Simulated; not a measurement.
# CH5NSe: one molecule under many settings, part 2 of 2

Gaussian basis; the settings change from run to run.

## Step 7: wPBEh/aug-cc-pVDZ

Options: high accuracy.

in.yaml

```yaml
crystal:
  periodic: [false, false, false]
  atoms:
    - {symbol: N, position_ang: [-0.391713, 0.384877, -1.042284]}
    - {symbol: C, position_ang: [0.438951, 0.222675, 0.122658]}
    - {symbol: Se, position_ang: [0.707593, -1.663620, 0.582278]}
    - {symbol: H, position_ang: [-0.436317, 1.359890, -1.316423]}
    - {symbol: H, position_ang: [-1.334496, 0.061559, -0.868577]}
    - {symbol: H, position_ang: [0.089842, 0.707009, 1.041088]}
    - {symbol: H, position_ang: [1.439097, 0.600201, -0.094383]}
    - {symbol: H, position_ang: [-0.420754, -1.729690, 1.519843]}
basis:
  gaussian: {orbitals: aug-cc-pVDZ}
hamiltonian: {xc: {name: wPBEh}}
accuracy: high
output: {forces: true}
```

Command:

```bash
dft run in.yaml --threads 2 --pin off --events-out ev --progress --plain --max-ram 4352MiB
```

Standard output (excerpt; [...] marks lines left out):

```text
Functional definition: wPBEh
  name "wPBEh"
  cite "Heyd, Scuseria & Ernzerhof, J. Chem. Phys. 118, 8207 (2003) doi:10.1063/1.1564060"
  cite "Krukau, Vydrov, Izmaylov & Scuseria, J. Chem. Phys. 125, 224106 (2006) doi:10.1063/1.2404663"
  cite "Heyd & Scuseria, J. Chem. Phys. 120, 7274 (2004) doi:10.1063/1.1668634"
  cite "Ernzerhof & Perdew, J. Chem. Phys. 109, 3313 (1998) doi:10.1063/1.476928"
  cite "Perdew, Burke & Ernzerhof, Phys. Rev. Lett. 77, 3865 (1996) doi:10.1103/PhysRevLett.77.3865"
  parent pbe
[...]
2542 factors; integrals over basis functions are off by at most 4.6e-9 eV
145 factors; integrals over basis functions are off by at most 1.2e-9 eV
[...]
mean field -67946.55463336 eV, -2496.9898269470 hartree, gradient 2.0e-8 eV, S^2 0.000000; 0 other end points of the search recorded, 0 dependent functions left out
[...]
reference -67946.55463988 eV, -2496.9898271868 hartree; 26, 26 occupied and 101, 101 virtual orbitals, 2542 factors
Total energy: -67946.55463988 eV, -2496.9898271868 hartree
Atom 0 at    -0.391713     0.384877    -1.042284 Å, force     0.083713    -0.089222    -0.089123 eV/Å
Atom 1 at     0.438951     0.222675     0.122658 Å, force    -0.022799    -0.048331     0.005698 eV/Å
Atom 2 at     0.707593    -1.663620     0.582278 Å, force     0.125953    -0.162401    -0.063044 eV/Å
Atom 3 at    -0.436317     1.359890    -1.316423 Å, force    -0.028225     0.140939    -0.048612 eV/Å
Atom 4 at    -1.334496     0.061559    -0.868577 Å, force    -0.155575    -0.026813     0.008858 eV/Å
Atom 5 at     0.089842     0.707009     1.041088 Å, force    -0.080039     0.105309     0.155199 eV/Å
Atom 6 at     1.439097     0.600201    -0.094383 Å, force     0.187015     0.089768    -0.062229 eV/Å
Atom 7 at    -0.420754    -1.729690     1.519843 Å, force    -0.110045    -0.009249     0.093253 eV/Å
Dipole moment:    -0.240906     0.426077     0.133478 e Å
```

Run time: 14 s. Hardware: 2 threads of Arm Neoverse V1, shared host; peak memory 0.59 GiB.

Largest force 0.217 eV/Å, dipole 2.44 D.

## Step 8: r2SCANh/pcseg-2

Options: atoms shaken by 0.15 Å, D3(BJ) with three-body dispersion.

in.yaml

```yaml
crystal:
  periodic: [false, false, false]
  atoms:
    - {symbol: N, position_ang: [-0.347146, 0.274760, -1.293516]}
    - {symbol: C, position_ang: [0.657055, 0.213201, 0.259577]}
    - {symbol: Se, position_ang: [0.530718, -1.656957, 0.273805]}
    - {symbol: H, position_ang: [-0.251767, 1.392929, -1.077833]}
    - {symbol: H, position_ang: [-1.397332, 0.142555, -1.087717]}
    - {symbol: H, position_ang: [-0.099282, 0.549368, 1.126221]}
    - {symbol: H, position_ang: [1.454778, 0.564966, -0.115200]}
    - {symbol: H, position_ang: [-0.328101, -1.688248, 1.561288]}
basis:
  gaussian: {orbitals: pcseg-2}
hamiltonian: {xc: {name: r2SCANh}, dispersion: d3bjatm}
output: {forces: true}
```

Same command.

Standard output (excerpt; [...] marks lines left out):

```text
Functional definition: r2SCANh
  name "r2SCANh"
  cite "Bursch, Neugebauer, Ehlert & Grimme, J. Chem. Phys. 156, 134105 (2022) doi:10.1063/5.0086040"
  cite "Furness, Kaplan, Ning, Perdew & Sun, J. Phys. Chem. Lett. 11, 8208 (2020) doi:10.1021/acs.jpclett.0c02405"
  cite "Furness, Kaplan, Ning, Perdew & Sun, J. Phys. Chem. Lett. 11, 9248 (2020) doi:10.1021/acs.jpclett.0c03077"
  parent r2scan
[...]
942 factors; their error is unknown
[...]
mean field -67954.58608450 eV, -2497.2849773327 hartree, gradient 5.0e-5 eV, S^2 0.000000; 0 other end points of the search recorded, 0 dependent functions left out
[...]
reference -67954.58609640 eV, -2497.2849777698 hartree; 26, 26 occupied and 147, 147 virtual orbitals, 942 factors
Total energy: -67954.62621570 eV, -2497.2864521269 hartree
Atom 0 at    -0.347146     0.274760    -1.293516 Å, force     0.628094     5.205844     3.118853 eV/Å
Atom 1 at     0.657055     0.213201     0.259577 Å, force   -11.375623    -3.389771     1.252529 eV/Å
Atom 2 at     0.530718    -1.656957     0.273805 Å, force    -0.059917    -2.053465     2.321119 eV/Å
Atom 3 at    -0.251767     1.392929    -1.077833 Å, force    -0.885613    -2.734926    -1.966606 eV/Å
Atom 4 at    -1.397332     0.142555    -1.087717 Å, force     2.097566    -0.032658     0.355125 eV/Å
Atom 5 at    -0.099282     0.549368     1.126221 Å, force     2.793886     0.137677    -2.105565 eV/Å
Atom 6 at     1.454778     0.564966    -0.115200 Å, force     5.831241     3.055499    -1.837063 eV/Å
Atom 7 at    -0.328101    -1.688248     1.561288 Å, force     0.970367    -0.188200    -1.138392 eV/Å
Dipole moment:    -0.171271     0.388731     0.385798 e Å
```

It took 7 s on 2 threads of Arm Neoverse V1, shared host.

Largest force 11.936 eV/Å, dipole 2.76 D.

## Step 9: B3LYP/aug-pcseg-2

Set apart from the defaults: atoms shaken by 0.03 Å.

in.yaml

```yaml
crystal:
  periodic: [false, false, false]
  atoms:
    - {symbol: N, position_ang: [-0.369527, 0.395887, -1.034297]}
    - {symbol: C, position_ang: [0.413297, 0.195173, 0.126906]}
    - {symbol: Se, position_ang: [0.722349, -1.671438, 0.602499]}
    - {symbol: H, position_ang: [-0.473383, 1.385939, -1.326629]}
    - {symbol: H, position_ang: [-1.339817, 0.072961, -0.896830]}
    - {symbol: H, position_ang: [0.014446, 0.619602, 1.074564]}
    - {symbol: H, position_ang: [1.444367, 0.627427, -0.072990]}
    - {symbol: H, position_ang: [-0.386331, -1.702818, 1.532437]}
basis:
  gaussian: {orbitals: aug-pcseg-2}
hamiltonian: {xc: {name: B3LYP}}
output: {forces: true}
```

Same command.

Standard output (excerpt; [...] marks lines left out):

```text
Functional definition: B3LYP
  name "B3LYP"
  cite "Stephens, Devlin, Chabalowski & Frisch, J. Phys. Chem. 98, 11623 (1994) doi:10.1021/j100096a001"
  cite "Becke, Phys. Rev. A 38, 3098 (1988) doi:10.1103/PhysRevA.38.3098"
  cite "Lee, Yang & Parr, Phys. Rev. B 37, 785 (1988) doi:10.1103/PhysRevB.37.785"
  cite "Vosko, Wilk & Nusair, Can. J. Phys. 58, 1200 (1980) doi:10.1139/p80-159"
[...]
1149 factors; their error is unknown
[...]
mean field -67961.27934392 eV, -2497.5309500796 hartree, gradient 5.3e-5 eV, S^2 0.000000; 0 other end points of the search recorded, 0 dependent functions left out
[...]
reference -67961.27963041 eV, -2497.5309606077 hartree; 26, 26 occupied and 240, 240 virtual orbitals, 1149 factors
Total energy: -67961.27963041 eV, -2497.5309606077 hartree
Atom 0 at    -0.369527     0.395887    -1.034297 Å, force    -1.932071     0.481270    -1.068087 eV/Å
Atom 1 at     0.413297     0.195173     0.126906 Å, force     1.551653     1.404840     0.871732 eV/Å
Atom 2 at     0.722349    -1.671438     0.602499 Å, force     0.420295    -0.553072    -0.367824 eV/Å
Atom 3 at    -0.473383     1.385939    -1.326629 Å, force     0.500800    -0.797510     0.433375 eV/Å
Atom 4 at    -1.339817     0.072961    -0.896830 Å, force     0.734633     0.021569    -0.128244 eV/Å
Atom 5 at     0.014446     0.619602     1.074564 Å, force     0.336876     0.035838    -0.555561 eV/Å
Atom 6 at     1.444367     0.627427    -0.072990 Å, force    -1.203692    -0.463894     0.445684 eV/Å
Atom 7 at    -0.386331    -1.702818     1.532437 Å, force    -0.408493    -0.129041     0.368926 eV/Å
Dipole moment:    -0.253529     0.407265     0.120216 e Å
```

It took 11 s on 2 threads of Arm Neoverse V1, shared host; peak memory 0.72 GiB.

Largest force 2.267 eV/Å, dipole 2.38 D.

## Step 10: wPBEh/STO-3G

in.yaml

```yaml
crystal:
  periodic: [false, false, false]
  atoms:
    - {symbol: N, position_ang: [-0.391713, 0.384877, -1.042284]}
    - {symbol: C, position_ang: [0.438951, 0.222675, 0.122658]}
    - {symbol: Se, position_ang: [0.707593, -1.663620, 0.582278]}
    - {symbol: H, position_ang: [-0.436317, 1.359890, -1.316423]}
    - {symbol: H, position_ang: [-1.334496, 0.061559, -0.868577]}
    - {symbol: H, position_ang: [0.089842, 0.707009, 1.041088]}
    - {symbol: H, position_ang: [1.439097, 0.600201, -0.094383]}
    - {symbol: H, position_ang: [-0.420754, -1.729690, 1.519843]}
basis:
  gaussian: {orbitals: STO-3G}
hamiltonian: {xc: {name: wPBEh}}
output: {forces: true}
```

Launched as before.

Standard output (excerpt; [...] marks lines left out):

```text
Functional definition: wPBEh
  name "wPBEh"
  cite "Heyd, Scuseria & Ernzerhof, J. Chem. Phys. 118, 8207 (2003) doi:10.1063/1.1564060"
  cite "Krukau, Vydrov, Izmaylov & Scuseria, J. Chem. Phys. 125, 224106 (2006) doi:10.1063/1.2404663"
  cite "Heyd & Scuseria, J. Chem. Phys. 120, 7274 (2004) doi:10.1063/1.1668634"
  cite "Ernzerhof & Perdew, J. Chem. Phys. 109, 3313 (1998) doi:10.1063/1.476928"
  cite "Perdew, Burke & Ernzerhof, Phys. Rev. Lett. 77, 3865 (1996) doi:10.1103/PhysRevLett.77.3865"
  parent pbe
[...]
390 factors; integrals over basis functions are off by at most 3.5e-5 eV
60 factors; integrals over basis functions are off by at most 2.1e-7 eV
[...]
mean field -67190.09323937 eV, -2469.1903834659 hartree, gradient 2.2e-5 eV, S^2 0.000000; 0 other end points of the search recorded, 0 dependent functions left out
[...]
reference -67190.09326059 eV, -2469.1903842457 hartree; 26, 26 occupied and 7, 7 virtual orbitals, 390 factors
Total energy: -67190.09326059 eV, -2469.1903842457 hartree
Atom 0 at    -0.391713     0.384877    -1.042284 Å, force     0.942783    -0.932739    -1.388374 eV/Å
Atom 1 at     0.438951     0.222675     0.122658 Å, force     0.593726    -0.907305     1.011184 eV/Å
Atom 2 at     0.707593    -1.663620     0.582278 Å, force     0.006612    -0.293922     0.141855 eV/Å
Atom 3 at    -0.436317     1.359890    -1.316423 Å, force    -0.135396     1.626340    -0.344834 eV/Å
Atom 4 at    -1.334496     0.061559    -0.868577 Å, force    -1.628063    -0.408603     0.423418 eV/Å
Atom 5 at     0.089842     0.707009     1.041088 Å, force    -0.199781     0.424605     0.442878 eV/Å
Atom 6 at     1.439097     0.600201    -0.094383 Å, force     0.340961     0.376426    -0.143647 eV/Å
Atom 7 at    -0.420754    -1.729690     1.519843 Å, force     0.079158     0.115198    -0.142480 eV/Å
Dipole moment:    -0.342845     0.427142     0.251495 e Å
```

Run time: 0.85 s. Hardware: 2 threads of Arm Neoverse V1, shared host.

Largest force 1.920 eV/Å, dipole 2.89 D.

## Step 11: The runs in one table

```csv
level,charge,multiplicity,geometry,functions,energy (eV),time
BLYP/6-31G*,1,2,relaxed,75,-67941.295,6.5 s
PBE-QIDH/cc-pVTZ-DK,0,1,shaken,173,-68703.775,11 s
wB97M-V/pcseg-2,0,1,scaled,173,-67952.665,12 s
B2PLYP/ANO-RCC-VTZP,1,2,"relaxed, point charge",173,-68707.661,41 s
wB97/6-31G,0,1,relaxed,57,-67950.054,2.8 s
wPBEh/aug-cc-pVDZ,0,1,relaxed,127,-67946.555,14 s
r2SCANh/pcseg-2,0,1,shaken,173,-67954.626,7 s
B3LYP/aug-pcseg-2,0,1,shaken,266,-67961.280,11 s
wPBEh/STO-3G,0,1,relaxed,33,-67190.093,0.85 s
```

## Step 12: Summary of results

The summary covers parts 1 to 2.

| quantity | value |
| --- | --- |
| runs | 9 |
| quickest | wPBEh/STO-3G, 0.85 s |
| slowest | B2PLYP/ANO-RCC-VTZP, 41 s |
| spread of total energies, same state and geometry | 760.0 eV |
| dipole, same state and geometry | 2.44 to 3.19 D |

In words: B2PLYP/ANO-RCC-VTZP took 48 times as long as wPBEh/STO-3G. The jobs differ in tasks and options as well as level. The totals spread over 760 eV; they can't be compared across methods or bases. At the PBE0-D4/def2-TZVP geometry and in the same state, runs without warnings or point charges leave forces up to 1.92 eV/Å (wPBEh/STO-3G), against 30.2 eV/Å where the atoms were moved. At that geometry and state the dipole changes by 31 % between the lowest and highest value.
